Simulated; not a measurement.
**Li: stress in a strained cell**

Aim: deform Li (zz strain of +2 %) and compute stress, forces and field gradients with LAPW, PAW and all-electron datasets made for the crystal.

Program: an electronic-structure code. Level of theory: DFT LDA, scalar-relativistic. These are calculated values, not measurements.

## 1. The system as given

The structure is cubic, space group Im-3m (No. 229). Conventional cell: a = 3.500 Å, b = 3.500 Å, c = 3.500 Å, α = 90.00°, β = 90.00°, γ = 90.00°. Around Li (site symmetry m-3m) lie 8 Li at 3.03 Å.

As a file:

```
Li
1.0
    -1.75000    1.75000    1.75000
     1.75000   -1.75000    1.75000
     1.75000    1.75000   -1.75000
Li
1
Direct
  0.00000 0.00000 0.00000
```

## 2. After the deformation

Space group Im-3m before, I4/mmm after.

## 3. All-electron LAPW

File input.yaml:

```yaml
crystal:
  lattice:
    - [-1.75, 1.75, 1.785]
    - [1.75, -1.75, 1.785]
    - [1.75, 1.75, -1.785]
  atoms:
    - { symbol: Li, position: [0.0, 0.0, 0.0] }
kpoints:
  mp_grid: { grid: [13, 13, 13] }
  band_path:
    path:
      - [0.0, 0.0, 0.0]
      - [0.0, 0.0, 0.5]
      - [0.25, 0.25, 0.25]
      - [0.0, 0.5, 0.0]
      - [0.0, 0.0, 0.0]
      - [0.5, 0.5, -0.5]
      - [0.4902921953, 0.5097078047, -0.4902921953]
      - [-0.4902921953, 0.4902921953, 0.4902921953]
      - [0.0, 0.0, 0.0]
    npoints: 5
scf:
  occupations: { method: fermi_dirac, width: 0.05 }
hamiltonian:
  xc: lda
  pseudopotentials: { kind: all_electron, lapw: { basis_error: 0.00025 } }
output:
  forces: true
  stress: true
  eigenvalues: true
```

Command:

```sh
$ dft run input.yaml --threads 1 --pin off --max-ram 3072MiB --backend cpu --events-out ev --progress --plain --runs-dir out
```

What it wrote, cut to the lines that bear on the results:

```text
LAPW: plane waves up to 4.793 Å⁻¹, error target 2.5e-4 eV per atom; small_component_spin mean_spin; Li in spheres of 1.526 Å, 3 of its electrons in bands, Dirac shells []
[...]
Pseudopotentials: kind: all_electron
Pseudopotential: Li, LAPW, valence charge 3, Koelling and Harmon's equation, gaussian nucleus
Functional definition: SPW92
[...]
Crystal: 1 atoms, lattice volume = 21.866 Å³
Basis set: ecut = 87.53863941287868 eV, 43 PW (Γ), exchange–correlation at level 2
Bands: 6, of which v1, the nominal top of the filled ones, is band 2 counted from 1 (1 counted from 0)
Symmetry: 16 space group operations
Space group: I4/mmm (ITA 139), of the structure as read, at distance tolerance 2.8e-5 Å
k-points: 196 of 2197
[...]
SCF iter   1: F=—  HF=-201.632534 eV  |F-HF|=—  |Δ(HF+E_count)|=         —  Δρ=1.56e-3  dr2=4.92e-4  ethr=1.64e-5  ⟨swp⟩=4.2  Hψ=10304  notcnv=0
[...]
SCF iter   4: F=-201.631609 eV  HF=-201.631609 eV  |F-HF|=9.93e-10  |Δ(HF+E_count)|=   3.36e-7  Δρ=1.49e-6  dr2=4.45e-10  ethr=1.95e-8  ⟨swp⟩=2.0  Hψ=3268  notcnv=0
[...]
NSCF: frozen V_eff on 41 k-points
SCF converged after 4 iterations
Free energy (F): -201.631609 eV
[...]
E sigma→0 (E₀):  -201.629674 eV
Entropy (-TS):   -0.003869 eV (-3.869 meV/atom)
Fermi energy:    0.627562 eV
[...]
--- Forces (eV/Å), atoms counted from 1 ---
  atom   1  Li     0.00000000     0.00000000    -0.00000000
[...]
--- Stress (GPa, compression-positive) ---
       -1.666840       0.000000       0.000000
        0.000000      -1.666840       0.000000
        0.000000       0.000000      -1.703010
  P = ⅓ Tr σ = -1.6789 GPa (-16.789 kbar)
--- Band table (eV; the first three rows and the last of 196) ---
  k-point 0: bands = ["-45.1994", "-2.8364", "14.0923", "14.1802", "14.1802", "18.8736"]
[...]
```

Run time: 3.2 s. Hardware: 1 thread of Arm Neoverse V1, shared host; peak memory 0.2 GiB.

This run gives: pressure -1.68 GPa; no gap.

## 4. Frozen-core PAW

File input.yaml:

```yaml
crystal:
  lattice:
    - [-1.75, 1.75, 1.785]
    - [1.75, -1.75, 1.785]
    - [1.75, 1.75, -1.785]
  atoms:
    - { symbol: Li, position: [0.0, 0.0, 0.0] }
kpoints:
  mp_grid: { grid: [13, 13, 13] }
scf:
  occupations: { method: fermi_dirac, width: 0.05 }
hamiltonian:
  xc: lda
  pseudopotentials: { kind: paw }
output:
  forces: true
  stress: true
  eigenvalues: true
  efg: { contact_densities: true }
```

Command:

```sh
$ dft run input.yaml --threads 1 --pin off --max-ram 3072MiB --backend cpu --events-out ev --progress --plain --runs-dir out
```

What it wrote, cut to the lines that bear on the results:

```text
[...]
Pseudopotentials: kind: paw
Pseudopotential: Li, paw, valence charge 3, recommended cutoff 420 eV (normal)
[... 1 set-up line as earlier in the session ...]
[...]
Crystal: 1 atoms, lattice volume = 21.866 Å³
Basis set: ecut = 420 eV, 429 PW (Γ)
Bands: 6, of which v1, the nominal top of the filled ones, is band 2 counted from 1 (1 counted from 0)
[... 2 set-up lines as earlier in the session ...]
k-points: 196 of 2197
[...]
SCF iter   1: F=—  HF=-201.630494 eV  |F-HF|=—  |Δ(HF+E_count)|=         —  Δρ=4.23e-3  dr2=1.04e-3  ethr=1.77e-3  ⟨swp⟩=3.3  Hψ=9014  notcnv=0
[...]
SCF iter   6: F=-201.626206 eV  HF=-201.626206 eV  |F-HF|=2.84e-14  |Δ(HF+E_count)|=  1.99e-13  Δρ=5.46e-9  dr2=2.43e-15  ethr=1.00e-12  ⟨swp⟩=1.4  Hψ=3233  notcnv=0
[...]
SCF converged after 6 iterations
Free energy (F): -201.626206 eV
[...]
E sigma→0 (E₀):  -201.624271 eV
Entropy (-TS):   -0.003871 eV (-3.871 meV/atom)
Fermi energy:    0.730539 eV
[...]
--- Forces (eV/Å), atoms counted from 1 ---
  atom   1  Li     0.00000000     0.00000000     0.00000000
[...]
--- Stress (GPa, compression-positive) ---
       -1.672479       0.000000       0.000000
        0.000000      -1.672479       0.000000
        0.000000      -0.000000      -1.708885
  P = ⅓ Tr σ = -1.6846 GPa (-16.846 kbar)
--- PAW observables at the nuclei: V_zz in 10²¹ V/m², potentials from the cell's mean, atoms counted from 1 ---
  atom   1  Li V_zz =    -0.000379   η = 0.0000   by run symmetry: allowed
            electrostatic potential = -159.674788 V   contact ρ = 91.626581 e/Å³
--- Band table (eV; the first three rows and the last of 196) ---
  k-point 0: bands = ["-45.0639", "-2.7328", "14.1900", "14.2779", "14.2779", "18.9672"]
[...]
```

Wall time 1.9 s (1 thread of Arm Neoverse V1, shared host); peak memory 0.29 GiB.

In short: pressure -1.68 GPa; no gap.

## 5. Datasets made for this crystal

input.yaml, as its differences from that of step 4:

```diff
@@ -13,3 +13,3 @@
   xc: lda
-  pseudopotentials: { kind: paw }
+  pseudopotentials: { kind: all_electron, datasets: crystal }
 output:
```

Command:

```sh
$ dft run input.yaml --threads 1 --pin off --max-ram 3072MiB --backend cpu --events-out ev --progress --plain --runs-dir out
```

What it wrote, cut to the lines that bear on the results:

```text
[...]
[... 1 set-up line as earlier in the session ...]
Pseudopotential: Li, paw, valence charge 1, recommended cutoff 100 eV (normal), Koelling and Harmon's equation, gaussian nucleus
[... 1 set-up line as earlier in the session ...]
[...]
Crystal: 1 atoms, lattice volume = 21.866 Å³
Basis set: ecut = 100 eV, 55 PW (Γ)
Bands: 5, of which v1, the nominal top of the filled ones, is band 1 counted from 1 (0 counted from 0)
[... 2 set-up lines as earlier in the session ...]
k-points: 196 of 2197
[...]
SCF iter   1: F=—  HF=-201.631308 eV  |F-HF|=—  |Δ(HF+E_count)|=         —  Δρ=2.05e-3  dr2=1.07e-3  ethr=1.02e-4  ⟨swp⟩=3.6  Hψ=6711  notcnv=0
[...]
SCF iter   5: F=-201.631682 eV  HF=-201.631682 eV  |F-HF|=1.17e-10  |Δ(HF+E_count)|=   3.89e-7  Δρ=7.67e-7  dr2=1.23e-10  ethr=4.71e-8  ⟨swp⟩=1.8  Hψ=1130  notcnv=0
[...]
SCF converged after 5 iterations
[...]
Past the cutoffs: a stress includes 0.0000 GPa for waves and charges beyond them, in addition to the slope of what the spheres take
In the spheres:  the bands' charges fall short by 3.0e-7 e at most (sound up to 1e-3)
Fermi energy:    0.627553 eV
[...]
  The terms above E_closure are by the made datasets' own strengths, without shells solved beside the bands.
--- Forces (eV/Å), atoms counted from 1 ---
  atom   1  Li    -0.00000000    -0.00000000     0.00000000
[...]
--- Stress (GPa, compression-positive) ---
       -1.667520       0.000000       0.000000
        0.000000      -1.667520       0.000000
        0.000000       0.000000      -1.703696
  P = ⅓ Tr σ = -1.6796 GPa (-16.796 kbar)
--- PAW observables at the nuclei: V_zz in 10²¹ V/m², potentials from the cell's mean, atoms counted from 1 ---
  atom   1  Li V_zz =    -0.000422   η = 0.0000   by run symmetry: allowed
            electrostatic potential = -159.314969 V   contact ρ = 91.632583 e/Å³
--- Band table (eV; the first three rows and the last of 196) ---
  k-point 0: bands = ["-2.8364", "14.0926", "14.1804"]
[...]
```

Run time: 2.3 s. Hardware: 1 thread of Arm Neoverse V1, shared host; peak memory 0.24 GiB.

This run gives: pressure -1.68 GPa; no gap.

## 6. Stress and forces compared

Stress (GPa, compression positive):

```
          method     xx     yy     zz    yz    xz    xy
            LAPW  -1.67  -1.67  -1.70  0.00  0.00  0.00
             PAW  -1.67  -1.67  -1.71  0.00  0.00  0.00
crystal datasets  -1.67  -1.67  -1.70  0.00  0.00  0.00
```

| method | pressure (GPa) | SCF cycles, all passes |
| --- | --- | --- |
| LAPW | -1.68 | 4 |
| PAW | -1.68 | 6 |
| crystal datasets | -1.68 | 5 |

## 7. Results

```
                                 quantity                                              value
                                 pressure  LAPW -1.68, PAW -1.68, crystal datasets -1.68 GPa
largest shear or deviatoric stress (LAPW)                                           0.02 GPa
```

The largest part of the stress beyond the pressure is 0.02 GPa in size, in the zz component. No run of the undeformed cell stands beside it, so the pressure holds what the given cell had before the change. PAW: stress within 0.01 GPa of LAPW. Crystal datasets: stress within 0.01 GPa of LAPW.
